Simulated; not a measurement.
# Ag: other elements on the same sites

Aim: put other elements on the sites of Ag (Ag → Li; Ag → K), relax each crystal within the symmetry of the start, and see how size, gap and stability follow.

Method: DFT r2SCAN, scalar-relativistic, plane waves, PAW.

1 further run of the same task is left out (set aside as unsound or not needed).

## 1. The structure to begin with

The structure is hexagonal, space group P6_3/mmc (No. 194). The conventional cell has a = 2.903 Å, b = 2.903 Å, c = 9.483 Å, α = 90.00°, β = 90.00°, γ = 120.00°. Around Ag (site symmetry -3m) lie 12 Ag at 2.90 Å. Ag (site symmetry -6m2) is surrounded by 12 Ag at 2.90 Å.

Structure file:

```
CELL_PARAMETERS angstrom
2.90339 0.00000 0.00000
-1.45169 2.51441 0.00000
0.00000 0.00000 9.48337
ATOMIC_POSITIONS crystal
Ag 0.00000 0.00000 0.00000
Ag 0.00000 0.00000 0.50000
Ag 0.33333 0.66667 0.25000
Ag 0.66667 0.33333 0.75000
```

It goes back to an entry of the Materials Project, which need not be the stable form.

This cell was relaxed beforehand with the same method: volume 17.31 Å³/atom, gap on the mesh none (metal).

## 2. The substitution Ag → Li

The start of Li: fractional positions of relaxed Ag, cell scaled by 0.919, a guess from tabulated radii.

## 3. Quick check of gap, pressure and forces (Li)

input.yaml reads:

```yaml
crystal:
  lattice:
    - [2.6686954989, 0.0, 0.0]
    - [-1.3343477494, 2.311158097, 0.0]
    - [0.0, 0.0, 8.7167955712]
  atoms:
    - { symbol: Li, position: [0.0, 0.0, 0.0] }
    - { symbol: Li, position: [0.0, 0.0, 0.5] }
    - { symbol: Li, position: [0.3333333333, 0.6666666667, 0.25] }
    - { symbol: Li, position: [0.6666666667, 0.3333333333, 0.75] }
basis:
  ecutwfc: 500
kpoints:
  mp_grid: { grid: [6, 6, 2] }
hamiltonian:
  xc: r2scan
scf:
  occupations: { method: gaussian, width: 0.1 }
output:
  forces: true
  stress: true
  eigenvalues: true
```

The run is started by

```
> dft run input.yaml --threads 1 --pin off --max-ram 2560MiB --backend cpu --events-out ev --progress --plain --runs-dir out
```

Log (excerpt; [...] marks lines left out):

```text
Warning: RAYON_NUM_THREADS=1 ignored (pool sized by the plan → 1); use --threads N
[...]
Pseudopotentials: kind: paw
Pseudopotential: Li, paw, valence charge 3, recommended cutoff 500 eV (meta_gga), Li.paw
Functional definition: r2SCAN
[...]
Crystal: 4 atoms, lattice volume = 53.763 Å³
Basis set: ecut = 500 eV, 1363 PW (Γ), exchange–correlation on 80×80×256 points (64 copies of the dense FFT grid, shifted against one another)
Bands: 10, of which v1, the nominal top of the filled ones, is band 6 counted from 1 (5 counted from 0)
Symmetry: 24 space group operations
Space group: P63/mmc (ITA 194), of the structure as read, at distance tolerance 3.8e-5 Å
k-points: 14 of 72
[...]
SCF converged after 6 iterations
Free energy (F): -819.708618 eV
[...]
E sigma→0 (E₀):  -819.701558 eV
Entropy (-TS):   -0.014120 eV (-3.530 meV/atom)
Fermi energy:    2.457823 eV
[...]
--- Forces (eV/Å), atoms counted from 1 ---
  atom   1  Li    -0.00000000     0.00000000    -0.00000000
  atom   2  Li     0.00000000     0.00000000     0.00000000
  atom   3  Li    -0.00000000     0.00000000     0.00000000
  atom   4  Li     0.00000000    -0.00000000     0.00000000
[...]
--- Stress (GPa, compression-positive) ---
       13.040930       0.000000       0.000000
        0.000000      13.040930       0.000000
        0.000000       0.000000      10.581208
  P = ⅓ Tr σ = 12.2210 GPa (122.210 kbar)
--- Band table (eV; the first three rows and the last of 14) ---
  k-point 0: bands = ["-44.8450", "-44.8019", "-44.8012", "-44.7581", "-1.7777", "-0.4113", "-0.4088", "2.4286", "7.4395", "14.0591"]
[...]
```

Wall time 1.9 s (1 thread of Intel Xeon Platinum 8259CL at 2.50GHz (Skylake/Cascade Lake), shared host); peak memory 0.31 GiB.

From the probe: pressure 12.2 GPa, largest force 0.00 eV/Å, gap on this mesh none (metal). With stress or forces this large, a rough relaxation on a coarse mesh goes ahead of the careful one.

## 4. Coarse relaxation (Li)

input.yaml: that of step 3 with these lines changed.

```diff
@@ -13,3 +13,3 @@
 kpoints:
-  mp_grid: { grid: [6, 6, 2] }
+  mp_grid: { grid: [12, 12, 4] }
 hamiltonian:
@@ -22 +22,6 @@
   eigenvalues: true
+relax:
+  adjacent_minimum: "off"
+  f_tol: 0.05
+  max_steps: 60
+  cell: { stress_tol: 0.5 }
```

The run is started by

```
> dft run input.yaml --threads 1 --pin off --max-ram 2560MiB --backend cpu --events-out ev --progress --plain --runs-dir out
```

Log:

```text
Warning: RAYON_NUM_THREADS=1 ignored (pool sized by the plan → 1); use --threads N
Engine: dft, x86_64-unknown-linux-gnu
Pseudopotentials: kind: paw
Pseudopotential: Li, paw, valence charge 3, recommended cutoff 500 eV (meta_gga), Li.paw
Functional definition: r2SCAN
  parameter k0 = 0.174
  parameter k1 = 0.065
  parameter a1 = 4.9479
  exchange = r2scan_x(k0 = k0, k1 = k1, a1 = a1)
  correlation = r2scan_c
Crystal: 4 atoms, lattice volume = 53.763 Å³
Basis set: ecut = 500 eV, 1363 PW (Γ), exchange–correlation on 80×80×256 points (64 copies of the dense FFT grid, shifted against one another)
Bands: 10, of which v1, the nominal top of the filled ones, is band 6 counted from 1 (5 counted from 0)
Symmetry: 24 space group operations
Space group: P63/mmc (ITA 194), of the structure as read, at distance tolerance 3.8e-5 Å
k-points: 57 of 576
Non-local potential: Li, projectors of the file, l = 0: 3, l = 1: 2, l = 2: 1
PAW form: soft (Blöchl's): semilocal exchange-correlation on the pseudo side does not see the compensation charge
PAW one-centre angular grid: Li, 302 points (default); XC on 327 of its mesh's 2665 points in the sphere
Initial density: superposition of atomic densities (neutral atoms: chi_scale 0, normalization atom), corrected by the library's trained network
Initial wavefunctions: pseudopotential atomic-orbital guess
Functional: x = r2scan, c = r2scan; τ floored in thin density (d = 2e-4 eV/Å³)
SCF iter   1: F=—  HF=-819.727644 eV  |F-HF|=—  |Δ(HF+E_count)|=         —  Δρ=2.81e-3  dr2=1.26e-3  dr2_τ=6.04e-3  ethr=1.77e-3  ⟨swp⟩=4.2  Hψ=3104  notcnv=0
preconditioner: auto → none  [metal: Δε(μ)=0.030 eV  Ē_g=5.500 eV  σ=0.100 eV  W_gap=0.17  n_scr=4 (ndim 8)  ℏωp=10.1 eV  f_vac=0.000  D(μ)=1.37/eV (n_scr^D=4)  sad-step TF]
SCF iter   2: F=—  HF=-819.729463 eV  |F-HF|=—  |Δ(HF+E_count)|=   1.82e-3  Δρ=1.59e-3  dr2=4.65e-4  dr2_τ=1.91e-5  ethr=1.05e-5  ⟨swp⟩=2.0  Hψ=1576  notcnv=0  defer=20
SCF iter   3: F=—  HF=-819.729606 eV  |F-HF|=—  |Δ(HF+E_count)|=   1.44e-4  Δρ=1.12e-4  dr2=1.08e-5  dr2_τ=1.58e-6  ethr=3.87e-6  ⟨swp⟩=2.0  Hψ=897  notcnv=0  defer=20
SCF iter   4: F=—  HF=-819.729608 eV  |F-HF|=—  |Δ(HF+E_count)|=   1.23e-6  Δρ=4.60e-5  dr2=1.63e-6  dr2_τ=3.18e-8  ethr=9.03e-8  ⟨swp⟩=2.0  Hψ=901  notcnv=0  defer=20
iter 5 did not close the SCF: its close was put off for the readings that it lacked (scf_convergence_deferred on its scf_iter line)
SCF iter   5: F=-819.729608 eV  HF=-819.729608 eV  |F-HF|=2.04e-8  |Δ(HF+E_count)|=   7.16e-8  Δρ=1.48e-5  dr2=4.19e-8  dr2_τ=2.26e-9  ethr=1.36e-8  ⟨swp⟩=1.8  Hψ=625  notcnv=0  defer=20
SCF iter   6: F=-819.729608 eV  HF=-819.729608 eV  |F-HF|=1.14e-9  |Δ(HF+E_count)|=   2.89e-8  Δρ=2.34e-6  dr2=1.20e-9  dr2_τ=3.25e-11  ethr=3.49e-10  ⟨swp⟩=2.7  Hψ=2124  notcnv=0
SCF 1 converged in 6 iterations: F = -819.729608 eV  dr2 = 1.20e-9
relax step   1: F+E_penalty+E_count = -819.72960763 eV  Δ(F+E_penalty+E_count) = +0.000e0 eV  max|allowed force component| = 3.643e-17 eV/Å  Δτ_max = 0.0000 Å  P = +12.151 GPa  Ω = 53.763 Å³  (6 SCF iters, dr2 threshold 1.00e-7 eV, accepted)
Crystal: 4 atoms, lattice volume = 61.825 Å³
Basis set: ecut = 500 eV, 1569 PW (Γ), exchange–correlation on 80×80×256 points (64 copies of the dense FFT grid, shifted against one another)
Initial density: handed on by an earlier stage of this run
Initial wavefunctions: those handed on with the density
iter 1 solved again at ethr=1.60e-5 eV; its pass at ethr=3.10e-3 eV (dr2=1.92e-3 eV) is discarded
SCF iter   1: F=—  HF=-820.141475 eV  |F-HF|=—  |Δ(HF+E_count)|=         —  Δρ=1.73e-3  dr2=1.93e-3  dr2_τ=8.40e-3  ethr=1.60e-5  ⟨swp⟩=2.0  Hψ=4635  notcnv=0
preconditioner: auto → none  [metal: Δε(μ)=0.042 eV  Ē_g=5.163 eV  σ=0.100 eV  W_gap=0.23  n_scr=6 (ndim 8)  ℏωp=9.4 eV  f_vac=0.000  D(μ)=1.41/eV (n_scr^D=4)]
SCF iter   2: F=—  HF=-820.188853 eV  |F-HF|=—  |Δ(HF+E_count)|=   4.74e-2  Δρ=9.28e-4  dr2=5.61e-4  dr2_τ=4.17e-6  ethr=1.60e-5  ⟨swp⟩=2.0  Hψ=1140  notcnv=0
SCF iter   3: F=—  HF=-820.189176 eV  |F-HF|=—  |Δ(HF+E_count)|=   3.23e-4  Δρ=8.68e-5  dr2=4.91e-6  dr2_τ=7.35e-7  ethr=4.67e-6  ⟨swp⟩=2.0  Hψ=880  notcnv=0
SCF iter   4: F=—  HF=-820.189201 eV  |F-HF|=—  |Δ(HF+E_count)|=   2.49e-5  Δρ=3.23e-5  dr2=4.79e-7  dr2_τ=5.11e-8  ethr=3.33e-9  ⟨swp⟩=5.1  Hψ=2832  notcnv=0
SCF iter   5: F=-820.189203 eV  HF=-820.189203 eV  |F-HF|=1.28e-7  |Δ(HF+E_count)|=   2.40e-6  Δρ=9.78e-6  dr2=6.99e-8  dr2_τ=3.00e-9  ethr=3.33e-9  ⟨swp⟩=4.7  Hψ=2576  notcnv=0
SCF 2 converged in 5 iterations: F = -820.189203 eV  dr2 = 6.99e-8
relax step   2: F+E_penalty+E_count = -820.18920348 eV  Δ(F+E_penalty+E_count) = -4.596e-1 eV  max|allowed force component| = 9.252e-18 eV/Å  Δτ_max = 0.0000 Å  P = +6.598 GPa  Ω = 61.825 Å³  energy of the carried Pulay correction = -5.601e-4 eV  (5 SCF iters, dr2 threshold 4.00e-7 eV, accepted)
Crystal: 4 atoms, lattice volume = 70.576 Å³
Basis set: ecut = 500 eV, 1811 PW (Γ), exchange–correlation on 80×80×256 points (64 copies of the dense FFT grid, shifted against one another)
iter 1 solved again at ethr=9.82e-6 eV; its pass at ethr=3.10e-3 eV (dr2=1.18e-3 eV) is discarded
SCF iter   1: F=—  HF=-820.402924 eV  |F-HF|=—  |Δ(HF+E_count)|=         —  Δρ=1.23e-3  dr2=1.20e-3  dr2_τ=6.90e-3  ethr=9.82e-6  ⟨swp⟩=1.2  Hψ=4958  notcnv=0
preconditioner: auto → none  [metal: Δε(μ)=0.016 eV  Ē_g=4.822 eV  σ=0.100 eV  W_gap=0.09  n_scr=6 (ndim 8)  ℏωp=8.8 eV  f_vac=0.000  D(μ)=1.47/eV (n_scr^D=4)]
SCF iter   2: F=—  HF=-820.442374 eV  |F-HF|=—  |Δ(HF+E_count)|=   3.95e-2  Δρ=6.61e-4  dr2=3.54e-4  dr2_τ=2.72e-6  ethr=9.82e-6  ⟨swp⟩=2.0  Hψ=1140  notcnv=0
SCF iter   3: F=—  HF=-820.442597 eV  |F-HF|=—  |Δ(HF+E_count)|=   2.23e-4  Δρ=7.29e-5  dr2=3.61e-6  dr2_τ=4.17e-7  ethr=2.95e-6  ⟨swp⟩=1.8  Hψ=734  notcnv=0
SCF iter   4: F=-820.442618 eV  HF=-820.442616 eV  |F-HF|=1.76e-6  |Δ(HF+E_count)|=   1.93e-5  Δρ=2.69e-5  dr2=3.96e-7  dr2_τ=2.62e-8  ethr=3.33e-9  ⟨swp⟩=5.7  Hψ=2924  notcnv=0
SCF 3 converged in 4 iterations: F = -820.442618 eV  dr2 = 3.96e-7
relax step   3: F+E_penalty+E_count = -820.44261761 eV  Δ(F+E_penalty+E_count) = -2.534e-1 eV  max|allowed force component| = 1.359e-17 eV/Å  Δτ_max = 0.0000 Å  P = +2.991 GPa  Ω = 70.576 Å³  energy of the carried Pulay correction = -1.045e-3 eV  (4 SCF iters, dr2 threshold 4.00e-7 eV, accepted)
Crystal: 4 atoms, lattice volume = 80.569 Å³
Basis set: ecut = 500 eV, 2077 PW (Γ), exchange–correlation on 80×80×256 points (64 copies of the dense FFT grid, shifted against one another)
iter 1 solved again at ethr=6.07e-6 eV; its pass at ethr=3.10e-3 eV (dr2=7.28e-4 eV) is discarded
SCF iter   1: F=—  HF=-820.509564 eV  |F-HF|=—  |Δ(HF+E_count)|=         —  Δρ=8.67e-4  dr2=7.30e-4  dr2_τ=6.43e-3  ethr=6.07e-6  ⟨swp⟩=2.4  Hψ=5563  notcnv=0
preconditioner: auto → none  [metal: Δε(μ)=0.015 eV  Ē_g=4.497 eV  σ=0.100 eV  W_gap=0.08  n_scr=6 (ndim 8)  ℏωp=8.3 eV  f_vac=0.000  D(μ)=1.54/eV (n_scr^D=4)]
SCF iter   2: F=—  HF=-820.545662 eV  |F-HF|=—  |Δ(HF+E_count)|=   3.61e-2  Δρ=4.72e-4  dr2=2.24e-4  dr2_τ=1.43e-6  ethr=6.07e-6  ⟨swp⟩=2.1  Hψ=1163  notcnv=0
SCF iter   3: F=—  HF=-820.545818 eV  |F-HF|=—  |Δ(HF+E_count)|=   1.55e-4  Δρ=6.63e-5  dr2=3.23e-6  dr2_τ=3.01e-7  ethr=1.86e-6  ⟨swp⟩=1.1  Hψ=598  notcnv=0
SCF iter   4: F=-820.545835 eV  HF=-820.545833 eV  |F-HF|=1.57e-6  |Δ(HF+E_count)|=   1.54e-5  Δρ=2.37e-5  dr2=3.94e-7  dr2_τ=1.74e-8  ethr=3.33e-9  ⟨swp⟩=5.9  Hψ=3046  notcnv=0
SCF 4 converged in 4 iterations: F = -820.545835 eV  dr2 = 3.94e-7
relax step   4: F+E_penalty+E_count = -820.54583453 eV  Δ(F+E_penalty+E_count) = -1.032e-1 eV  max|allowed force component| = 2.718e-17 eV/Å  Δτ_max = 0.0000 Å  P = +0.548 GPa  Ω = 80.569 Å³  energy of the carried Pulay correction = -1.489e-3 eV  (4 SCF iters, dr2 threshold 4.00e-7 eV, accepted)
Crystal: 4 atoms, lattice volume = 83.207 Å³
Basis set: ecut = 500 eV, 2137 PW (Γ), exchange–correlation on 80×80×256 points (64 copies of the dense FFT grid, shifted against one another)
iter 1 solved again at ethr=2.07e-7 eV; its pass at ethr=3.10e-3 eV (dr2=2.48e-5 eV) is discarded
SCF iter   1: F=—  HF=-820.548528 eV  |F-HF|=—  |Δ(HF+E_count)|=         —  Δρ=1.61e-4  dr2=2.54e-5  dr2_τ=3.49e-4  ethr=2.07e-7  ⟨swp⟩=2.0  Hψ=5308  notcnv=0
preconditioner: auto → none  [metal: Δε(μ)=0.008 eV  Ē_g=4.411 eV  σ=0.100 eV  W_gap=0.04  n_scr=6 (ndim 8)  ℏωp=8.1 eV  f_vac=0.000  D(μ)=1.55/eV (n_scr^D=4)]
SCF iter   2: F=—  HF=-820.550892 eV  |F-HF|=—  |Δ(HF+E_count)|=   2.36e-3  Δρ=8.61e-5  dr2=6.86e-6  dr2_τ=6.07e-8  ethr=2.07e-7  ⟨swp⟩=3.0  Hψ=1155  notcnv=0
SCF iter   3: F=—  HF=-820.550901 eV  |F-HF|=—  |Δ(HF+E_count)|=   8.19e-6  Δρ=1.31e-5  dr2=4.57e-8  dr2_τ=1.02e-8  ethr=3.33e-9  ⟨swp⟩=5.0  Hψ=3494  notcnv=0
SCF iter   4: F=-820.550901 eV  HF=-820.550901 eV  |F-HF|=4.01e-8  |Δ(HF+E_count)|=   3.03e-7  Δρ=4.85e-6  dr2=8.63e-9  dr2_τ=9.66e-10  ethr=3.81e-10  ⟨swp⟩=4.8  Hψ=2322  notcnv=0
SCF 5 converged in 4 iterations: F = -820.550901 eV  dr2 = 8.63e-9
relax step   5: F+E_penalty+E_count = -820.55090088 eV  Δ(F+E_penalty+E_count) = -5.066e-3 eV  max|allowed force component| = 1.128e-17 eV/Å  Δτ_max = 0.0000 Å  P = +0.089 GPa  Ω = 83.207 Å³  energy of the carried Pulay correction = -1.591e-3 eV  (4 SCF iters, dr2 threshold 4.00e-7 eV, accepted)
Basis set: ecut = 500 eV, 2137 PW (Γ), exchange–correlation on 96×96×300 points (64 copies of the dense FFT grid, shifted against one another)
Initial wavefunctions: pseudopotential atomic-orbital guess (no wavefunctions were taken with the density)
iter 1 solved again at ethr=5.18e-8 eV; its pass at ethr=3.10e-3 eV (dr2=6.21e-6 eV) is discarded
SCF iter   1: F=—  HF=-820.552086 eV  |F-HF|=—  |Δ(HF+E_count)|=         —  Δρ=5.43e-4  dr2=6.58e-6  dr2_τ=6.31e-6  ethr=5.18e-8  ⟨swp⟩=2.2  Hψ=4548  notcnv=0
preconditioner: auto → none  [metal: Δε(μ)=0.007 eV  Ē_g=4.407 eV  σ=0.100 eV  W_gap=0.04  n_scr=6 (ndim 8)  ℏωp=8.1 eV  f_vac=0.000  D(μ)=1.55/eV (n_scr^D=4)]
SCF iter   2: F=—  HF=-820.553138 eV  |F-HF|=—  |Δ(HF+E_count)|=   1.05e-3  Δρ=2.70e-4  dr2=1.43e-6  dr2_τ=1.52e-5  ethr=5.18e-8  ⟨swp⟩=2.0  Hψ=927  notcnv=0
SCF iter   3: F=—  HF=-820.553064 eV  |F-HF|=—  |Δ(HF+E_count)|=   7.36e-5  Δρ=2.01e-5  dr2=4.48e-7  dr2_τ=6.83e-9  ethr=1.19e-8  ⟨swp⟩=2.0  Hψ=927  notcnv=0
SCF iter   4: F=—  HF=-820.553064 eV  |F-HF|=—  |Δ(HF+E_count)|=   7.33e-8  Δρ=1.29e-5  dr2=1.26e-7  dr2_τ=7.02e-9  ethr=3.74e-9  ⟨swp⟩=1.8  Hψ=690  notcnv=0
SCF iter   5: F=—  HF=-820.553064 eV  |F-HF|=—  |Δ(HF+E_count)|=   2.81e-7  Δρ=3.36e-6  dr2=1.75e-8  dr2_τ=5.15e-10  ethr=1.05e-9  ⟨swp⟩=2.0  Hψ=922  notcnv=0
SCF iter   6: F=-820.553064 eV  HF=-820.553064 eV  |F-HF|=4.70e-9  |Δ(HF+E_count)|=   1.45e-8  Δρ=2.13e-6  dr2=3.07e-9  dr2_τ=2.26e-10  ethr=3.33e-11  ⟨swp⟩=3.8  Hψ=1607  notcnv=0
SCF 6 converged in 6 iterations: F = -820.553064 eV  dr2 = 3.07e-9
relax step   6: F+E_penalty+E_count = -820.55306435 eV  Δ(F+E_penalty+E_count) = -2.163e-3 eV  max|allowed force component| = 1.099e-17 eV/Å  Δτ_max = 0.0000 Å  P = +0.105 GPa  Ω = 83.207 Å³  stress off target by 1.10e-1 GPa  SCF on the basis re-selected at this cell (its energy is not comparable with the rows above)  (6 SCF iters)
basis re-selected at this cell: Δ(F+E_penalty+E_count) = -2.163e-3 eV, ΔP = +0.016 GPa vs the last step (what re-selecting the basis moved, of the pressure what is left beyond the Pulay correction that the steps carried, after the strain that the cell walked since its last selection, with what the two solves' SCF thresholds leave and, on support functions, any second-order correction that the steps lacked; it is no measure of the basis error at this ecutwfc). The dense FFT grid was sized anew with the basis: this SCF ran on 24×24×75 points, the steps before it on 20×20×64, so part of this shift can come from that change (see relax.cell in the input reference). This SCF's stress stands 1.10e-1 GPa from its target on what of the cell is left free (relax.cell.stress_tol is 5.00e-1 GPa) and its largest allowed force component is 1.10e-17 eV/Å (relax.f_tol is 5.00e-2 eV/Å): within both
SCF converged after 6 iterations
Free energy (F): -820.553064 eV
Harris-Foulkes:  -820.553064 eV  (|F-HF|=4.70e-9)
Internal energy: -820.545320 eV  (E = F + TS)
E sigma→0 (E₀):  -820.549192 eV
Entropy (-TS):   -0.007744 eV (-1.936 meV/atom)
Fermi energy:    0.953646 eV
--- Per-component energies (eV) ---
  E_band       = -379.167089
  E_kinetic    = 84.614673
  E_local      = -532.233514  (includes V_loc(G=0)·N_el)
  E_nonlocal   = -133.292992
  E_hartree    = 158.247146
  E_xc         = -38.412651
  E_vxc        = -54.724424  (∫ρ·V_xc dr)
  E_paw        = -87.271073  (= ΣΔE_a)
  E_vpaw       = -63.332246  (= ΣTr[D̂ρ^β])
  E_aug_tail   = -0.000398  (compensation charges beyond the density's cutoff)
  E_vtau       = 3.308693  (kinetic-family band-sum trace: ∫τ·v_τ [+ j·A + Jᵃ·Aᵃ] dr)
  E_ewald      = -272.196512
  E_smearing   = -0.007744  (= −TS)
  E_closure    = -0.000000  (closes the sum)
  Σ components = -820.553064   (vs F -820.553064, Δ=0.00e0)
--- Forces (eV/Å), atoms counted from 1 ---
  atom   1  Li    -0.00000000     0.00000000     0.00000000
  atom   2  Li    -0.00000000     0.00000000     0.00000000
  atom   3  Li     0.00000000    -0.00000000     0.00000000
  atom   4  Li    -0.00000000     0.00000000     0.00000000
  max |Σ_I F_I| component: 2.31e-18 eV/Å
--- Stress (GPa, compression-positive) ---
        0.110083      -0.000000       0.000000
       -0.000000       0.110083       0.000000
        0.000000       0.000000       0.094910
  P = ⅓ Tr σ = 0.1050 GPa (1.050 kbar)
--- Band table (eV; the first three rows and the last of 57) ---
  k-point 0: bands = ["-47.1491", "-47.1408", "-47.1395", "-47.1312", "-2.9026", "-1.6693", "-1.6676", "1.0559", "4.0883", "9.6418"]
  k-point 1: bands = ["-47.1484", "-47.1436", "-47.1367", "-47.1319", "-2.8252", "-2.2067", "-0.9867", "0.6232", "4.7010", "7.7380"]
  k-point 2: bands = ["-47.1465", "-47.1465", "-47.1338", "-47.1338", "-2.5931", "-2.5931", "-0.1889", "-0.1889", "6.0513", "6.0513"]
  k-point 56: bands = ["-47.1284", "-47.1284", "-47.1271", "-47.1271", "2.6319", "2.6319", "3.3220", "3.3220", "3.5983", "3.5983"]
--- Relaxed structure (5 steps of the walk, 5 accepted, 1 SCFs on fresh bases) ---
  F+E_penalty+E_count = -820.55306435 eV   max|allowed force component| = 1.099e-17 eV/Å   (the final SCF, on the basis selected at the relaxed cell)
  cell:  # Å, volume = 83.2074 Å³
    - [3.0960508284946684, -3.3490323566804025e-11, 0.0]
    - [-1.5480254142183312, 2.6812586689009863, 0.0]
    - [0.0, 0.0, 10.023402510210992]
  atoms:
    - { symbol: Li, position: [-3.8911172890383875e-36, 2.6735623349205444e-34, 9.206029940781044e-37] }
    - { symbol: Li, position: [3.3937366519635287e-36, 2.6388407461562464e-34, 0.4999999999999999] }
    - { symbol: Li, position: [0.3333333333333333, 0.6666666666666667, 0.24999999999999994] }
    - { symbol: Li, position: [0.6666666666666666, 0.33333333333333337, 0.7499999999999999] }
```

It took 30 s on 1 thread of Intel Xeon Platinum 8259CL at 2.50GHz (Skylake/Cascade Lake), shared host; peak memory 0.41 GiB.

Step by step:

| step | E - E(step 1) (eV/cell) | largest force component (eV/Å) | pressure (GPa) | volume (Å³) |
| --- | --- | --- | --- | --- |
| 1 | 0.0000 | 0.0000 | 12.15 | 53.76 |
| 2 | -0.4596 | 0.0000 | 6.60 | 61.82 |
| 3 | -0.7130 | 0.0000 | 2.99 | 70.58 |
| 4 | -0.8162 | 0.0000 | 0.55 | 80.57 |
| 5 | -0.8213 | 0.0000 | 0.09 | 83.21 |
| 6 | -0.8235 | 0.0000 | 0.11 | 83.21 |

Step 1 is the start. Step 6 repeats the geometry before it on a plane-wave basis chosen anew for that cell, so its energy need not be comparable with the rows above.

|  | before | after | change |
| --- | --- | --- | --- |
| a (Å) | 2.669 | 3.096 | +16.0 % |
| b (Å) | 2.669 | 3.096 | +16.0 % |
| c (Å) | 8.717 | 10.023 | +15.0 % |
| volume (Å³/atom) | 13.44 | 20.80 | +54.8 % |
| shortest distance (Å) | 2.669 | 3.078 | +15.3 % |
| space group (0.01 Å) | P6_3/mmc | P6_3/mmc | same |

The run keeps the 24 symmetry operations of the start, so it could not have lowered the symmetry.

## 5. Full relaxation (Li)

input.yaml: that of step 4 with these lines changed.

```diff
@@ -2,5 +2,5 @@
   lattice:
-    - [2.6686954989, 0.0, 0.0]
-    - [-1.3343477494, 2.311158097, 0.0]
-    - [0.0, 0.0, 8.7167955712]
+    - [3.0960508285, 0.0, 0.0]
+    - [-1.5480254142, 2.6812586689, 0.0]
+    - [0.0, 0.0, 10.0234025102]
   atoms:
@@ -13,3 +13,3 @@
 kpoints:
-  mp_grid: { grid: [12, 12, 4] }
+  mp_grid: { grid: [18, 18, 4] }
 hamiltonian:
@@ -24,4 +24,4 @@
   adjacent_minimum: "off"
-  f_tol: 0.05
+  f_tol: 0.01
   max_steps: 60
-  cell: { stress_tol: 0.5 }
+  cell: { stress_tol: 0.1 }
```

The run is started by

```
> dft run input.yaml --threads 1 --pin off --max-ram 2560MiB --backend cpu --events-out ev --progress --plain --runs-dir out
```

Log (excerpt; [...] marks lines left out):

```text
Warning: RAYON_NUM_THREADS=1 ignored (pool sized by the plan → 1); use --threads N
[...]
Pseudopotentials: kind: paw
Pseudopotential: Li, paw, valence charge 3, recommended cutoff 500 eV (meta_gga), Li.paw
Functional definition: r2SCAN
[...]
Crystal: 4 atoms, lattice volume = 83.207 Å³
Basis set: ecut = 500 eV, 2137 PW (Γ), exchange–correlation on 96×96×300 points (64 copies of the dense FFT grid, shifted against one another)
[...]
  cell:  # Å, volume = 83.9065 Å³
    - [3.088342903197012, -2.8795617631651818e-11, 0.0]
    - [-1.5441714515735685, 2.6745834097803955, 0.0]
    - [0.0, 0.0, 10.158130787614857]
  atoms:
    - { symbol: Li, position: [-7.784003120624252e-35, -8.82902092755495e-35, 1.0007465146500141e-37] }
    - { symbol: Li, position: [-7.829472215838952e-36, -1.0475109575050048e-35, 0.5] }
    - { symbol: Li, position: [0.33333333333333337, 0.6666666666666667, 0.25] }
    - { symbol: Li, position: [0.6666666666666667, 0.33333333333333337, 0.75] }
```

It took 59 s on 1 thread of Intel Xeon Platinum 8259CL at 2.50GHz (Skylake/Cascade Lake), shared host; peak memory 0.49 GiB.

The steps of the relaxation:

```csv
step,E - E(step 1) (eV/cell),largest force component (eV/Å),pressure (GPa),volume (Å³)
1,0.0000,0.0000,0.11,83.21
2,-0.0008,0.0000,0.04,83.60
3,-0.0012,0.0000,0.00,83.91
4,-0.0012,0.0000,0.00,83.91
```

Step 1 is the start. Step 4 repeats the geometry before it on a plane-wave basis chosen anew for that cell, so its energy need not be comparable with the rows above.

|  | before | after | change |
| --- | --- | --- | --- |
| a (Å) | 3.096 | 3.088 | -0.2 % |
| b (Å) | 3.096 | 3.088 | -0.2 % |
| c (Å) | 10.023 | 10.158 | +1.3 % |
| volume (Å³/atom) | 20.80 | 20.98 | +0.8 % |
| shortest distance (Å) | 3.078 | 3.088 | +0.3 % |
| space group (0.01 Å) | P6_3/mmc | P6_3/mmc | same |

Forces and stress were held to the start's 24 operations: a distortion of lower symmetry was not tested.

(Part 1 of 3 ends here.)
